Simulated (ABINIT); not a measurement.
# CoMo (P-6m2) in ABINIT: reference runs

How does CoMo come out in PBEsol? The cell is run as given.

All numbers are computed with ABINIT 10.8.3 (patched build); they aren't measurements. Logs are shortened: lines on timing, memory, paths and dates and some standing lists are left out, and cuts for length are marked. The log counts tension as positive stress, the text compression.

## 1. Starting point

Symmetry: P-6m2, No. 187, hexagonal system. The conventional cell has a = 2.695 Å, b = 2.695 Å, c = 4.184 Å, α = 90.00°, β = 90.00°, γ = 120.00°. Mo (site symmetry -6m2) has 6 Co at 2.61 Å and 6 Mo at 2.69 Å as nearest neighbours. Co (site symmetry -6m2) has 6 Mo at 2.61 Å and 6 Co at 2.69 Å as nearest neighbours.

The cell comes from a database or a generator and needn't be the stable form of this composition.

## 2. Single point, PBEsol, collinear spin, ferromagnetic start

Contents of run.abi:

```
# Pseudopotentials
pp_dirpath "./"
pseudos "Mo.GGA_PBE-JTH.xml, Co.GGA_PBE-JTH.xml"

# Structure
acell 3*1.0 Angstrom
rprim
     2.6949279053     0.0000000000     0.0000000000
    -1.3474639526     2.3338760273     0.0000000000
     0.0000000000     0.0000000000     4.1836180000
ntypat 2
znucl 42 27
natom 2
typat 1 2
xcart
    -0.0000000001     1.5559173516     0.0000000000
     1.3474639528     0.7779586757     2.0918090000 Angstrom

# Plane-wave basis
ecut 26.0
pawecutdg 48.0
pawxcdev 0

# k points
kptopt 1
ngkpt 11 11 7
nshiftk 1
shiftk 0.0 0.0 0.0

# Exchange and correlation
ixc -116133

# Bands and occupations
nband 21
occopt 3
tsmear 0.00183747

# Spin
nsppol 2
spinat
     0.0000000000     0.0000000000     1.0000000000
     0.0000000000     0.0000000000     2.0000000000

# SCF cycle
nstep 100
tolvrs 1.0e-9

# Output
iomode 3
prtwf 0
prtden 0
prteig 0
prtebands 0
```

Potentials or basis: JTH PAW PBE v2.0.

Launch:

```console
> abinit run.abi > log 2>&1
```

run.abo:

```text
.Version 10.8.3 of ABINIT
 Symmetries : space group P-6 m 2 (#187); Bravais hP (primitive hexag.)
================================================================================
 Values of the parameters that define the memory need of the present run
     intxc =       0    ionmov =       0      iscf =      17    lmnmax =      18
     lnmax =       6     mgfft =      40  mpssoang =       3    mqgrid =    3001
     natom =       2  nloc_mem =       2    nspden =       2   nspinor =       1
    nsppol =       2      nsym =      12    n1xccc =       1    ntypat =       2
    occopt =       3   xclevel =       2
       mpw =        1134          nfft =       23040          nkpt =          64
 PAW method is used; the additional fine FFT grid is defined by:
   mgfftf=        50    nfftf =     51200
================================================================================
================================================================================

--------------------------------------------------------------------------------
------------- Echo of variables that govern the present computation ------------
--------------------------------------------------------------------------------
 -outvars: echo values of preprocessed input variables --------
            acell      1.8897261259E+00  1.8897261259E+00  1.8897261259E+00 Bohr
              amu      9.59400000E+01  5.89332000E+01
             ecut      2.60000000E+01 Hartree
                       outvar_i_n : Printing only first  50 k-points.
              ixc     -116133
                       outvar_i_n : Printing only first  50 k-points.
         kptrlatt       11    0    0      0   11    0      0    0    7
          kptrlen      5.53412456E+01
            natom           2
            nband          21
            ngfft          24      24      40
          ngfftdg          32      32      50
             nkpt          64
           nspden           2
           nsppol           2
            nstep         100
             nsym          12
           ntypat           2
                       prtocc : prtvol=0, do not print more k-points.
                       1.000000  1.000000  1.000000  1.000000  1.000000  1.000000
                       1.000000  1.000000  1.000000  1.000000  1.000000  1.000000
                       1.000000  1.000000  1.000000  1.000000  0.000000  0.000000
                       0.000000  0.000000  0.000000
                       1.000000  1.000000  1.000000  1.000000  1.000000  1.000000
                       1.000000  1.000000  1.000000  1.000000  1.000000  1.000000
                       1.000000  1.000000  1.000000  1.000000  0.000000  0.000000
                       0.000000  0.000000  0.000000
                       1.000000  1.000000  1.000000  1.000000  1.000000  1.000000
                       1.000000  1.000000  1.000000  1.000000  1.000000  1.000000
                       1.000000  1.000000  1.000000  1.000000  0.000000  0.000000
                       0.000000  0.000000  0.000000
                       1.000000  1.000000  1.000000  1.000000  1.000000  1.000000
                       1.000000  1.000000  1.000000  1.000000  1.000000  1.000000
                       1.000000  1.000000  1.000000  1.000000  0.000000  0.000000
                       0.000000  0.000000  0.000000
                       1.000000  1.000000  1.000000  1.000000  1.000000  1.000000
[... 168 lines left out ...]
                       1.000000  1.000000  1.000000  1.000000  1.000000  1.000000
                       1.000000  1.000000  1.000000  0.000000  0.000000  0.000000
                       0.000000  0.000000  0.000000
                       1.000000  1.000000  1.000000  1.000000  1.000000  1.000000
                       1.000000  1.000000  1.000000  1.000000  1.000000  1.000000
                       1.000000  1.000000  1.000000  0.000000  0.000000  0.000000
                       0.000000  0.000000  0.000000
                       1.000000  1.000000  1.000000  1.000000  1.000000  1.000000
                       1.000000  1.000000  1.000000  1.000000  1.000000  1.000000
                       1.000000  1.000000  1.000000  0.000000  0.000000  0.000000
                       0.000000  0.000000  0.000000
                       1.000000  1.000000  1.000000  1.000000  1.000000  1.000000
                       1.000000  1.000000  1.000000  1.000000  1.000000  1.000000
                       1.000000  1.000000  1.000000  0.000000  0.000000  0.000000
                       0.000000  0.000000  0.000000
                       prtocc : prtvol=0, do not print more k-points.
           occopt           3
        pawecutdg      4.80000000E+01 Hartree
         pawxcdev           0
           prtden           0
        prtebands           0
           prteig           0
            prtwf           0
            rprim      2.6949279053E+00  0.0000000000E+00  0.0000000000E+00
                      -1.3474639526E+00  2.3338760273E+00  0.0000000000E+00
                       0.0000000000E+00  0.0000000000E+00  4.1836180000E+00
          spgroup         187
           spinat      0.0000000000E+00  0.0000000000E+00  1.0000000000E+00
                       0.0000000000E+00  0.0000000000E+00  2.0000000000E+00
           tolvrs      1.00000000E-09
[... 143 lines left out ...]
 Radius=ratsph(iatom), smearing ratsm=  0.0000. Diff(up-dn)=approximate z local magnetic moment.
    Atom    Radius    up_density   dn_density  Total(up+dn)  Diff(up-dn)
    1 Mo   2.20740     5.676275     5.676277     11.352552    -0.000002
    2 Co   2.10903     7.773409     7.773402     15.546811     0.000007
 ------------------------------------------------------------------------------------------------------------
  Sum:                13.449684    13.449679     26.899363     0.000005
 Total magnetization (from the atomic spheres):                0.000005
 Total magnetization (exact up - dn):                          0.000004

================================================================================

 ----iterations are completed or convergence reached----

 Mean square residual over all n,k,spin=   59.297E-11; max=  13.008E-07
 reduced coordinates (array xred) for    2 atoms
       0.333333333298      0.666666666695      0.000000000000
       0.666666666631      0.333333333362      0.500000000000
 rms dE/dt=  3.1092E-28; max dE/dt=  5.3853E-28; dE/dt below (all hartree)
    1       0.000000000000      0.000000000000      0.000000000000
    2      -0.000000000000      0.000000000000      0.000000000000

 cartesian coordinates (angstrom) at end:
    1     -0.00000000010000     1.55591735160000     0.00000000000000
    2      1.34746395253333     0.77795867583333     2.09180900000000

 cartesian forces (hartree/bohr) at end:
    1     -0.00000000000000     0.00000000000000    -0.00000000000000
    2      0.00000000000000    -0.00000000000000    -0.00000000000000
 frms,max,avg= 3.5248599E-29 5.2872898E-29   0.000E+00  0.000E+00  0.000E+00 h/b

 cartesian forces (eV/Angstrom) at end:
    1     -0.00000000000000     0.00000000000000    -0.00000000000000
    2      0.00000000000000    -0.00000000000000    -0.00000000000000
 frms,max,avg= 1.8125558E-27 2.7188337E-27   0.000E+00  0.000E+00  0.000E+00 e/A
 length scales=  1.889726125908  1.889726125908  1.889726125908 bohr
              =  1.000000000000  1.000000000000  1.000000000000 angstroms
 Fermi (or HOMO) energy (hartree) =   0.49746   Average Vxc (hartree)=  -0.47254
 Magnetization (Bohr magneton)=  3.93191437E-06
 Total spin up =  1.55000020E+01   Total spin down =  1.54999980E+01
 Eigenvalues (hartree) for nkpt=  64  k points, SPIN UP:
 kpt#   1, nband= 21, wtk=  0.00118, kpt=  0.0000  0.0000  0.0000 (reduced coord)
  -2.97528   -1.73478   -1.63537   -1.62665   -1.62665   -0.78495   -0.75119   -0.75119
   0.21275    0.32206    0.44675    0.44675    0.45356    0.46371    0.46371    0.48178
   0.48178    0.54979    0.60483    0.60483    0.87618
      occupation numbers for kpt#   1
   1.00000    1.00000    1.00000    1.00000    1.00000    1.00000    1.00000    1.00000
   1.00000    1.00000    1.00000    1.00000    1.00000    1.00000    1.00000    0.99980
   0.99980    0.00000    0.00000    0.00000    0.00000
 prteigrs : prtvol=0 or 1, do not print more k-points.

 Eigenvalues (hartree) for nkpt=  64  k points, SPIN DOWN:
 kpt#   1, nband= 21, wtk=  0.00118, kpt=  0.0000  0.0000  0.0000 (reduced coord)
  -2.97528   -1.73478   -1.63537   -1.62665   -1.62665   -0.78495   -0.75119   -0.75119
   0.21275    0.32206    0.44675    0.44675    0.45356    0.46371    0.46371    0.48178
   0.48178    0.54979    0.60483    0.60483    0.87618
      occupation numbers for kpt#   1
   1.00000    1.00000    1.00000    1.00000    1.00000    1.00000    1.00000    1.00000
   1.00000    1.00000    1.00000    1.00000    1.00000    1.00000    1.00000    0.99980
   0.99980    0.00000    0.00000    0.00000    0.00000
 prteigrs : prtvol=0 or 1, do not print more k-points.

--- !EnergyTerms
iteration_state     : {dtset: 1, }
comment             : Components of total free energy in Hartree
kinetic             :  2.15438299286987E+01
hartree             :  4.84371975797092E+01
xc                  : -6.99476530053304E+00
Ewald energy        : -1.56090471271404E+02
psp_core            :  7.47674385602362E+00
local_psp           : -1.63530105887498E+02
PAW spherical_terms :  3.40128990618180E+01
internal            : -2.15144672033185E+02
'-kT*entropy'       : -7.48173447616935E-04
total_energy        : -2.15145420206633E+02
total_energy_eV     : -5.85440512829658E+03
...

--- !EnergyTermsDC
iteration_state     : {dtset: 1, }
comment             : '"Double-counting" decomposition of free energy'
band_energy         : -1.76790239404409E+01
Ewald energy        : -1.56090471271404E+02
psp_core            :  7.47674385602362E+00
xc_dc               : -4.62847168202638E+01
PAW spherical_terms : -2.56720780898966E+00
internal            : -2.15144675985075E+02
'-kT*entropy'       : -7.48173447616935E-04
total_energy_dc     : -2.15145424158523E+02
total_energy_dc_eV  : -5.85440523583297E+03
...

--- !EnergyTermsWithPAWCore
iteration_state     : {dtset: 1, }
comment             : 'Components of total free energy, including PAW core contributions'
Total energy        : -5.43909084983351E+03
Total energy DC     : -5.43909085378540E+03
Total energy (eV)   : -1.48005201941801E+05
Total energy DC (eV): -1.48005202049337E+05
...

 Cartesian components of stress tensor (hartree/bohr^3)
  sigma(1 1)=  2.51664233E-04  sigma(3 2)=  0.00000000E+00
  sigma(2 2)=  2.51664235E-04  sigma(3 1)=  0.00000000E+00
  sigma(3 3)=  2.24906045E-04  sigma(2 1)= -9.07445347E-13

-Cartesian components of stress tensor (GPa)         [Pressure= -7.1418E+00 GPa]
- sigma(1 1)=  7.40421737E+00  sigma(3 2)=  0.00000000E+00
- sigma(2 2)=  7.40421743E+00  sigma(3 1)=  0.00000000E+00
- sigma(3 3)=  6.61696430E+00  sigma(2 1)= -2.66979638E-08

== END DATASET(S) ==============================================================
================================================================================

 -outvars: echo values of variables after computation  --------
            acell      1.8897261259E+00  1.8897261259E+00  1.8897261259E+00 Bohr
           etotal     -2.1514542416E+02
            fcart     -5.2872898209E-29  3.0526182016E-29 -0.0000000000E+00
                       5.2872898209E-29 -3.0526182016E-29 -0.0000000000E+00
            rprim      2.6949279053E+00  0.0000000000E+00  0.0000000000E+00
                      -1.3474639526E+00  2.3338760273E+00  0.0000000000E+00
                       0.0000000000E+00  0.0000000000E+00  4.1836180000E+00
           strten      2.5166423317E-04  2.5166423525E-04  2.2490604523E-04
                       0.0000000000E+00  0.0000000000E+00 -9.0744534681E-13
           xangst     -1.0000016130E-10  1.5559173516E+00  0.0000000000E+00
                       1.3474639525E+00  7.7795867583E-01  2.0918090000E+00
             xred      3.3333333330E-01  6.6666666670E-01  0.0000000000E+00
                       6.6666666663E-01  3.3333333336E-01  5.0000000000E-01
 Calculation completed.
```

Run time: 2.4 min. Hardware: 1 thread of AMD EPYC 9R45 (Zen 5), shared host; peak memory 0.19 GiB.

What came out:

| Item | Value |
| --- | --- |
| Free energy | -5854.4052 eV |
| Pressure | -7.1 GPa |
| Band gap on the k mesh | none (metal or under the smearing width) |
| Net moment | 0.00 μB per cell |
| Valence electrons inside the program's atomic spheres | Mo 11.35; Co 15.55 |

Stress tensor (GPa, compression positive):
```
-7.40  0.00  0.00
 0.00 -7.40  0.00
 0.00  0.00 -6.62
```

Caveat: the starting moments collapsed, and a magnetic state may lie lower; small starting moments can end in a higher magnetic state in this program; the PAW data sets were made with another functional, which shifts forces and pressure a little.
